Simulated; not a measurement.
## Molecular dynamics of K15Te8, charge -1

Input file:

```yaml
crystal:
  lattice:
    - [0.0, 8.152, 8.152]
    - [8.152, 0.0, 8.152]
    - [8.152, 8.152, 0.0]
  atoms:
    - { symbol: K, position: [0.125, 0.125, 0.125] }
    - { symbol: K, position: [0.375, 0.375, 0.375] }
    - { symbol: Te, position: [0.0, 0.0, 0.0] }
    - { symbol: K, position: [0.125, 0.125, 0.625] }
    - { symbol: K, position: [0.375, 0.375, 0.875] }
    - { symbol: Te, position: [0.0, 0.0, 0.5] }
    - { symbol: K, position: [0.125, 0.625, 0.125] }
    - { symbol: K, position: [0.375, 0.875, 0.375] }
    - { symbol: Te, position: [0.0, 0.5, 0.0] }
    - { symbol: K, position: [0.125, 0.625, 0.625] }
    - { symbol: K, position: [0.375, 0.875, 0.875] }
    - { symbol: Te, position: [0.0, 0.5, 0.5] }
    - { symbol: K, position: [0.625, 0.125, 0.125] }
    - { symbol: K, position: [0.875, 0.375, 0.375] }
    - { symbol: Te, position: [0.5, 0.0, 0.0] }
    - { symbol: K, position: [0.625, 0.125, 0.625] }
    - { symbol: K, position: [0.875, 0.375, 0.875] }
    - { symbol: Te, position: [0.5, 0.0, 0.5] }
    - { symbol: K, position: [0.625, 0.625, 0.125] }
    - { symbol: K, position: [0.875, 0.875, 0.375] }
    - { symbol: Te, position: [0.5, 0.5, 0.0] }
    - { symbol: K, position: [0.875, 0.875, 0.875] }
    - { symbol: Te, position: [0.5, 0.5, 0.5] }
total_charge: -1
basis:
  ecutwfc: 420.0
kpoints:
  mp_grid: { grid: [1, 1, 1] }
hamiltonian:
  xc: pbe
scf:
  occupations: { method: fermi_dirac, width: 0.05 }
  lower_state_search: "off"
md:
  timestep: 2
  n_steps: 100
  ensemble: nvt_langevin
  temperature: 1200.0
  initial_velocities: maxwell_boltzmann
  seed: 196257
  friction: 0.05
```

Command:

```bash
$ dft run input.yaml --threads 2 --pin off --max-ram 5120MiB --backend cpu --events-out ev --progress --plain --runs-dir out
```

It starts from an unrelaxed structure (largest force component 0.30 eV/Å).

Output, in part (step lines):

```
md step     0: t =     0.00 fs  T =  1147.8 K  F+E_penalty+E_count = -78924.91954355 eV  E_kin = 3.412464 eV  (9 SCF iters)
md step     1: t =     2.00 fs  T =  1073.9 K  F+E_penalty+E_count = -78924.90325782 eV  E_kin = 3.192808 eV  (7 SCF iters)
md step     2: t =     4.00 fs  T =  1048.4 K  F+E_penalty+E_count = -78924.88566618 eV  E_kin = 3.116830 eV  (7 SCF iters)
md step     3: t =     6.00 fs  T =  1157.7 K  F+E_penalty+E_count = -78924.86643702 eV  E_kin = 3.441752 eV  (7 SCF iters)
md step     4: t =     8.00 fs  T =   960.5 K  F+E_penalty+E_count = -78924.84527975 eV  E_kin = 2.855633 eV  (7 SCF iters)
md step     5: t =    10.00 fs  T =  1021.0 K  F+E_penalty+E_count = -78924.82383263 eV  E_kin = 3.035434 eV  (6 SCF iters)
md step     6: t =    12.00 fs  T =  1175.6 K  F+E_penalty+E_count = -78924.79503144 eV  E_kin = 3.494958 eV  (6 SCF iters)
md step     7: t =    14.00 fs  T =  1118.6 K  F+E_penalty+E_count = -78924.75897826 eV  E_kin = 3.325612 eV  (6 SCF iters)
[... lines left out ...]
md step   100: t =   200.00 fs  T =  1325.2 K  F+E_penalty+E_count = -78922.24018067 eV  E_kin = 3.939903 eV  (7 SCF iters)
```

The steps, from the saved trajectory:

```json
{"time (fs)": "0.0", "T (K)": "1148", "potential energy less start (eV)": "0.000"}
{"time (fs)": "6.0", "T (K)": "1158", "potential energy less start (eV)": "0.053"}
{"time (fs)": "12.0", "T (K)": "1176", "potential energy less start (eV)": "0.125"}
{"time (fs)": "18.0", "T (K)": "1304", "potential energy less start (eV)": "0.253"}
{"time (fs)": "24.0", "T (K)": "1278", "potential energy less start (eV)": "0.389"}
{"time (fs)": "30.0", "T (K)": "1321", "potential energy less start (eV)": "0.571"}
{"time (fs)": "36.0", "T (K)": "1358", "potential energy less start (eV)": "0.812"}
{"time (fs)": "42.0", "T (K)": "1397", "potential energy less start (eV)": "1.062"}
{"time (fs)": "48.0", "T (K)": "1288", "potential energy less start (eV)": "1.282"}
{"time (fs)": "54.0", "T (K)": "1043", "potential energy less start (eV)": "1.479"}
{"time (fs)": "60.0", "T (K)": "1150", "potential energy less start (eV)": "1.633"}
{"time (fs)": "66.0", "T (K)": "1098", "potential energy less start (eV)": "1.718"}
{"time (fs)": "72.0", "T (K)": "1453", "potential energy less start (eV)": "1.800"}
{"time (fs)": "78.0", "T (K)": "990", "potential energy less start (eV)": "1.884"}
{"time (fs)": "84.0", "T (K)": "999", "potential energy less start (eV)": "1.961"}
{"time (fs)": "90.0", "T (K)": "1311", "potential energy less start (eV)": "2.005"}
{"time (fs)": "96.0", "T (K)": "1121", "potential energy less start (eV)": "2.078"}
{"time (fs)": "102.0", "T (K)": "1609", "potential energy less start (eV)": "2.141"}
{"time (fs)": "108.0", "T (K)": "1375", "potential energy less start (eV)": "2.280"}
{"time (fs)": "114.0", "T (K)": "1190", "potential energy less start (eV)": "2.417"}
{"time (fs)": "120.0", "T (K)": "1209", "potential energy less start (eV)": "2.467"}
{"time (fs)": "126.0", "T (K)": "1098", "potential energy less start (eV)": "2.534"}
{"time (fs)": "132.0", "T (K)": "1183", "potential energy less start (eV)": "2.628"}
{"time (fs)": "138.0", "T (K)": "1278", "potential energy less start (eV)": "2.724"}
{"time (fs)": "144.0", "T (K)": "1215", "potential energy less start (eV)": "2.771"}
{"time (fs)": "150.0", "T (K)": "1145", "potential energy less start (eV)": "2.680"}
{"time (fs)": "156.0", "T (K)": "1131", "potential energy less start (eV)": "2.506"}
{"time (fs)": "162.0", "T (K)": "894", "potential energy less start (eV)": "2.447"}
{"time (fs)": "168.0", "T (K)": "1207", "potential energy less start (eV)": "2.419"}
{"time (fs)": "174.0", "T (K)": "1343", "potential energy less start (eV)": "2.432"}
{"time (fs)": "180.0", "T (K)": "1222", "potential energy less start (eV)": "2.469"}
{"time (fs)": "186.0", "T (K)": "1214", "potential energy less start (eV)": "2.473"}
{"time (fs)": "192.0", "T (K)": "1222", "potential energy less start (eV)": "2.542"}
{"time (fs)": "198.0", "T (K)": "1323", "potential energy less start (eV)": "2.622"}
```

The run went to its last step. A run of 0.2 ps of so small a system gives no equilibrium averages. Limits of this set-up: coarse k mesh, charged cell in a uniform background, uncorrected.

Mean squared displacements from the first frame to the last, about the centre of mass: K 0.20 Å², Te 0.16 Å².

Last frame:

```xyz
23
Lattice="0.0000 8.1520 8.1520 8.1520 0.0000 8.1520 8.1520 8.1520 0.0000" Properties=species:S:1:pos:R:3
K 1.915 1.484 2.081
K 5.794 5.694 5.906
Te -0.307 -0.328 -0.204
K 6.300 6.363 1.815
K 10.308 10.541 6.525
Te 4.247 4.039 -0.255
K 6.282 1.911 5.633
K 10.382 6.096 10.051
Te 3.759 0.225 4.357
K 10.370 6.210 6.036
K 14.551 10.205 10.085
Te 7.976 4.188 3.839
K 1.501 6.577 5.901
K 6.364 10.208 9.901
Te 0.242 4.061 4.224
K 6.667 10.134 5.874
K 10.447 14.023 10.626
Te 4.107 8.112 4.036
K 6.012 6.534 10.160
K 10.197 10.170 14.305
Te 4.277 4.689 8.267
K 14.362 14.201 14.166
Te 8.122 7.960 8.297
```

Run time: 12 min on 2 CPU threads of a shared host.
